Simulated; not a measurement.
**TaTc (Pm-3m): convergence test of the plane-wave cutoff from a Python script**

How high a cutoff does TaTc (Pm-3m) need? The task is a convergence test of the plane-wave cutoff, for TaTc (Pm-3m).

All numbers are computed with the Python package of the program. Level of theory: DFT PBEsol+D3(BJ) with three-body term, plane waves, PAW.

### 1 The system

It takes space group Pm-3m (No. 221, cubic). Conventional cell: a = 3.172 Å, b = 3.172 Å, c = 3.172 Å, α = 90.00°, β = 90.00°, γ = 90.00°. Ta (site symmetry m-3m) is surrounded by 8 Tc at 2.75 Å. Tc (site symmetry m-3m) is surrounded by 8 Ta at 2.75 Å.

The script holds or builds the structure itself.

### 2 The code

Input file ecut.py:

```python
"""Convergence of TaTc with the plane-wave cutoff."""

import logging
import sys
import warnings

import dft as az
import matplotlib.pyplot as plt

logging.basicConfig(stream=sys.stdout, format="%(levelname)s:%(name)s:%(message)s")
logger = logging.getLogger("calc")
logger.setLevel(logging.INFO)

config = {
    "dispersion": "d3bjatm",
    "mesh": (9, 9, 9),
    "filling": "cold",
    "width_ev": 0.2,
    "max_scf": 150,
}

warnings.simplefilter("ignore", az.DeckWarning)

lattice = az.Lattice.of(
    [3.172, 0.0, 0.0],
    [0.0, 3.172, 0.0],
    [0.0, 0.0, 3.172],
)
sites = [
    ("Ta", [0.0, 0.0, 0.0]),
    ("Tc", [0.5, 0.5, 0.5]),
]
xtal = az.Crystal(lattice=lattice)
for symbol, position in sites:
    xtal = xtal.atom(symbol, position)

job = xtal.calculation()
job = job.functional(az.Functional.PBESOL, dispersion=config["dispersion"]).kpoints(mesh=config["mesh"])
job = job.occupations(config["filling"], width=config["width_ev"]).mixing("broyden", preconditioner="local_kerker")
job = job.scf(max_iterations=config["max_scf"]).forces()
job = job.stress()

rows = []
for value in [400, 450, 500, 550]:
    r = job.basis(value).run(threads=1).report
    rows.append((value, r["free_energy_ev"] / len(r["lattice"]["sites"]), r["n_iterations"], sum(r["stress_gpa"][i][i] for i in range(3)) / 3, max(abs(f) for row in r["forces_ev_ang"] for f in row), r["n_pw"]))

logger.info(" cutoff (eV)   F/atom (eV)    iterations       P (GPa)  max component (eV/A)   plane waves")
for row in rows:
    logger.info(f"{str(row[0]):>12s}  {row[1]:12.5f}  {row[2]:12d}  {row[3]:12.3f}  {row[4]:20.4f}  {row[5]:12d}")

# the last row is the reference
for row in rows[:-1]:
    shift = 1000 * (row[1] - rows[-1][1])
    logger.info(f"{row[0]}: {shift:+.2f} meV/atom" + ("  (within 2 meV)" if abs(shift) < 2 else ""))
plt.figure(figsize=(4.5, 3))
plt.plot([str(row[0]) for row in rows], [1000 * (row[1] - rows[-1][1]) for row in rows], "o-")
plt.xlabel("cutoff (eV)")
plt.ylabel("F - F(last) (meV/atom)")
plt.tight_layout()
plt.savefig("ecut.png", dpi=100)
```

### 3 The input behind the calls

The package turns the script's settings into the engine's input (first run):

```yaml
crystal:
  lattice:
    - [3.172, 0.0, 0.0]
    - [0.0, 3.172, 0.0]
    - [0.0, 0.0, 3.172]
  atoms:
    - { symbol: Ta, position: [0.0, 0.0, 0.0] }
    - { symbol: Tc, position: [0.5, 0.5, 0.5] }
basis:
  ecutwfc: 400.0
kpoints:
  mp_grid:
    grid: [9, 9, 9]
hamiltonian:
  xc: pbesol
  dispersion: d3bjatm
scf:
  max_iter: 150
  mixing:
    algorithm: broyden
    preconditioner: local_kerker
  occupations:
    method: cold
    width: 0.2
output:
  forces: true
  stress: true
```

### 4 Running it

Started as:

```bash
python ecut.py
```

The log of the run:

```text
INFO:calc: cutoff (eV)   F/atom (eV)    iterations       P (GPa)  max component (eV/A)   plane waves
INFO:calc:         400   -7573.15582             7       -10.571                0.0000           587
INFO:calc:         450   -7573.17619             7       -10.481                0.0000           739
INFO:calc:         500   -7573.17796             7       -10.484                0.0000           799
INFO:calc:         550   -7573.17807             7       -10.484                0.0000           925
INFO:calc:400: +22.25 meV/atom
INFO:calc:450: +1.89 meV/atom  (within 2 meV)
INFO:calc:500: +0.12 meV/atom  (within 2 meV)
```

It took 6.3 s on 1 thread of Arm Neoverse V2, shared host; peak memory 0.43 GiB.

### 5 Inputs of later runs

The engine's inputs for the other runs:

Run 2, against run 1:

```diff
@@ -10 +10 @@
-  ecutwfc: 400.0
+  ecutwfc: 450.0
```

Run 3, against run 1:

```diff
@@ -10 +10 @@
-  ecutwfc: 400.0
+  ecutwfc: 500.0
```

Run 4, against run 1:

```diff
@@ -10 +10 @@
-  ecutwfc: 400.0
+  ecutwfc: 550.0
```

Lines on the test bed's own set-up are left out of the output.

### 6 The engine's runs

One row for each of the 4 runs:

```csv
run,cutoff (eV),energy from run 4 (meV/atom),pressure (GPa),SCF cycles,CPU time (s)
1,400,22.25,-10.57,7,1.1
2,450,1.89,-10.48,7,1.1
3,500,0.12,-10.48,7,1.2
4,550,0.00,-10.48,7,1.6
```

Energies are free energies F = E - TS of the smeared occupations. 

### 7 What came out

| quantity | value |
| --- | --- |
| runs compared | 4 |
| last run but one, from the last | +0.12 meV/atom |
| within 5 meV/atom of the last run from | 450 |

From 450 eV on it stays within 2 meV an atom of the value at 550 eV; the first row (400 eV) is off by 22.3 meV and the last but one by 0.12 meV. The energy falls steadily, as expected when plane waves are added. The pressure moves from -10.57 to -10.48 GPa (the program's stress holds a Pulay correction, so it settles early). For a metal this k-point mesh is coarse: on a finer one energies can move by several to tens of meV an atom and pressures by half a GPa or more, differences at one mesh by less. Forces vanish by symmetry here and test nothing. Pressure is positive in compression. Spin-orbit coupling, which matters for elements this heavy, is left out. Shifts are counted from the last row, which is itself no proven limit.
